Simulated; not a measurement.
**A log of run times: single point runs on Xeon 6975P-C cores**

The runs below are of the program on an Intel Xeon 6975P-C node (Granite Rapids, 96 cores, 192 hardware threads, 360 GiB), one at a time and with no other job on the machine; times are wall-clock times from launch to exit. Times and memory are rounded to two significant figures, and ratios are formed from the unrounded values. A row is a single run, so small differences between rows aren't established. System services beside the runs took up to 4 cores (rounded up). Precision is the program's default, which can work at lower precision in parts of a run, unless a row says otherwise.

```csv
system,level,atoms,k mesh,symmetry operations used (translations within a supercell counted),k points,plane waves at Γ,dense FFT grid,bands at the start,spin,occupations,typed settings,flags,threads,cutoff (eV),first density,SCF iterations,wall time,SCF clock,outside it,CPU time,host memory (GiB),remarks
a 2×1×1 supercell of AgCl (Fm-3m),"PBE, all-electron LAPW",4,3×5×5,8,24,707,36×20×20,41,none,fermi dirac 0.1 eV,,--threads 6 --backend cpu,6,244,atoms,8,1.9 s,1.7 s,0.14 s,9.3 s,0.58,mesh cuts symmetry 24→8; workers unbound
"a 2×1×1 supercell of CdHClO (P6_3mc), displaced",HSE06,16,2×3×1,1,4,3735,48×24×64,84,none,fixed,ecutwfc: 350,--threads 96 --backend cpu,96,350 (below the recommended 420),trained network,15,3.4 s,2.6 s,0.84 s,2.8 min,2.1,band table 0.27 s; exchange on 36×20×48 points
Al2ZnTe4 (I-4),PBE with spin-orbit coupling,7,3×3×4,1,19,4235,50×50×50,100,spin-orbit,fixed,eigenvalues,--threads 8 --backend cpu,8,420,atoms,9,7.9 s,7.6 s,0.26 s,60 s,3.5,mesh cuts symmetry 4→1; workers unbound
"a 2×2×1 supercell of K2SnHgSe4 (I-42m), with one vacancy",r2SCAN,31,2×2×4,1,12,24559,100×100×50,259,none,gaussian 0.05 eV,forces; stress,--threads 32 --backend cpu,32,500,trained network,11,15 s,14 s,0.47 s,7.0 min,11,workers unbound
a 4×4×1 supercell of Re2C (P6_3/mmc),PBEsol,96,4×4×4,384,12,21807,80×80×72,640,none,gaussian 0.1 eV,forces; stress; lower_state_search: standard; precision: f64,--threads 32 --backend cpu,32,420,trained network,7,20 s,20 s,0.70 s,9.6 min,22,workers unbound
"a 3×2×2 supercell of CsLiMoO4 (F-43m), displaced",PBE,84,2×2×2,1,8,34657,120×80×80,384,none,fixed,forces; stress,--threads 1 --backend cpu,1,420,trained network,9,3.4 min,3.3 min,3.3 s,3.4 min,5.4,
```

The SCF clock is the program's own. It runs from the start of the first SCF loop to the final result and holds forces, stress, later SCFs and response steps. Outside it lie start-up, exit and the set-up ahead of the first loop, which depends on the cell and the method.

SCF iterations are those that the program logged, summed over all steps and exchange cycles of a run; an SCF made in search of a lower state can go uncounted. A hybrid's count includes the PBE SCF that it starts from. LAPW's cutoff and plane waves are those at the start; the program can enlarge the basis.

«mesh cuts symmetry a→b»: the program warns that the k mesh doesn't keep all a symmetry operations of the cell (for a supercell the count includes its translations). It used the b that carry the mesh onto itself, so fewer k points are equivalent than under the full symmetry. «exchange on a×b×c points»: exact exchange forms its pair densities on this grid and not on the dense one, without the augmentation charges, which are treated apart. «band table a s»: behind the SCF the program solved its bands further for a band table, asked for or not, which took a s of the SCF clock (told where that is 5 % of it or more). «workers unbound»: the program didn't bind its workers to cores in this run.

Rows not marked all-electron or norm-conserving read the program's default PAW files, made with PBE.

The rows are different systems and settings, so they are no series in one variable.

Displaced: atoms moved at random by about 0.04 Å along each cell vector.

**Question.** How long does this run take? system: HfNCl (R-3m); level: HSE06; atoms: 6; k mesh: 6×6×6; symmetry operations used (translations within a supercell counted): 12; k points: 32; plane waves at Γ: 2011; dense FFT grid: 24×24×72; bands at the start: 46; spin: none; occupations: fixed; typed settings: eigenvalues; flags: --threads 32 --backend cpu; threads: 32; cutoff (eV): 420; first density: trained network.

**Answer.** 6.2 s, in 15 SCF iterations, with 120 s of CPU time and 6.0 GiB of host memory. Of the wall time 4.8 s is on the SCF clock and 1.4 s outside. It made 2 exchange cycles; 4 of its SCF iterations are the PBE warm-up, and the exchange loop closed at a last move of 3e-6 eV. Remarks: band table 0.85 s; exchange on 24×24×64 points; workers unbound.
